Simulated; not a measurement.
# SiB3W: one candidate of a structure search

The task: take a trial cell of SiB3W to zero force and stress.

Computed with an electronic-structure code (DFT PBE, scalar-relativistic, plane waves, PAW, unless a step's input says otherwise).

## 1. The starting structure

It takes space group Pm-3m (No. 221, cubic). Conventional cell: a = 3.630 Å, b = 3.630 Å, c = 3.630 Å, α = 90.00°, β = 90.00°, γ = 90.00°. Si (site symmetry m-3m) is surrounded by 6 B at 1.82 Å. B (site symmetry 4/mmm) is surrounded by 2 Si at 1.82 Å and 8 B at 2.57 Å and 4 W at 2.57 Å. W (site symmetry m-3m) has 12 B at 2.57 Å as nearest neighbours.

Coordinates:

```
CELL_PARAMETERS angstrom
3.63017 0.00000 0.00000
0.00000 3.63017 0.00000
0.00000 0.00000 3.63017
ATOMIC_POSITIONS crystal
Si 0.00000 0.00000 0.00000
B 0.50000 0.00000 0.00000
B 0.00000 0.50000 0.00000
B 0.00000 0.00000 0.50000
W 0.50000 0.50000 0.50000
```

A structure generator made this guess: species swapped into a database cell of RbCuBr3 (Pm-3m, No. 221), with W on the Rb sites, Si on the Cu sites and B on the Br sites. Its size is a rough estimate.

## 2. A first look at the guess

The input, input.yaml:

```yaml
crystal:
  lattice:
    - [3.63017143, 0.0, 0.0]
    - [0.0, 3.63017143, 0.0]
    - [0.0, 0.0, 3.63017143]
  atoms:
    - { symbol: Si, position: [0.0, 0.0, 0.0] }
    - { symbol: B, position: [0.5, 0.0, 0.0] }
    - { symbol: B, position: [0.0, 0.5, 0.0] }
    - { symbol: B, position: [0.0, 0.0, 0.5] }
    - { symbol: W, position: [0.5, 0.5, 0.5] }
basis:
  ecutwfc: 420
kpoints:
  mp_grid: { grid: [6, 6, 6] }
hamiltonian:
  xc: pbe
scf:
  occupations: { method: gaussian, width: 0.1 }
  lower_state_search: "off"
output:
  forces: true
  stress: true
  eigenvalues: true
```

Started as:

```
> dft run input.yaml --threads 1 --pin off --max-ram 2560MiB --backend cpu --events-out ev --progress --plain --runs-dir out
```

The program printed (excerpt; [...] marks lines left out):

```text
[...]
SCF converged after 6 iterations
Free energy (F): -11478.487112 eV
[...]
E sigma→0 (E₀):  -11478.475092 eV
Entropy (-TS):   -0.024039 eV (-4.808 meV/atom)
Fermi energy:    15.672267 eV
[...]
--- Forces (eV/Å), atoms counted from 1 ---
  atom   1  Si    -0.00000000     0.00000000    -0.00000000
  atom   2  B      0.00000000    -0.00000000     0.00000000
  atom   3  B      0.00000000     0.00000000    -0.00000000
  atom   4  B      0.00000000     0.00000000    -0.00000000
  atom   5  W      0.00000000    -0.00000000     0.00000000
[...]
--- Stress (GPa, compression-positive) ---
       34.823592      -0.000000       0.000000
       -0.000000      34.823592      -0.000000
        0.000000       0.000000      34.823592
  P = ⅓ Tr σ = 34.8236 GPa (348.236 kbar)
--- Band table (eV; the first three rows and the last of 20) ---
  k-point 0: bands = ["-59.2508", "-23.4445", "-23.4445", "-23.4445", "0.1285", "8.7859", "8.7859", "8.7859", "9.4366", "9.4366", "14.8452", "14.8452", "14.8452", "15.1487", "17.1382", "17.1382", "17.5706", "17.5706", "17.5706"]
[...]
```

Run time: 1.1 s. Hardware: 1 thread of Arm Neoverse V2, shared host; peak memory 0.3 GiB.

From the probe: pressure 34.8 GPa, largest force 0.00 eV/Å, gap on this mesh none (metal). A cheap, loose relaxation comes first.

(Part 1 of 3 ends here.)
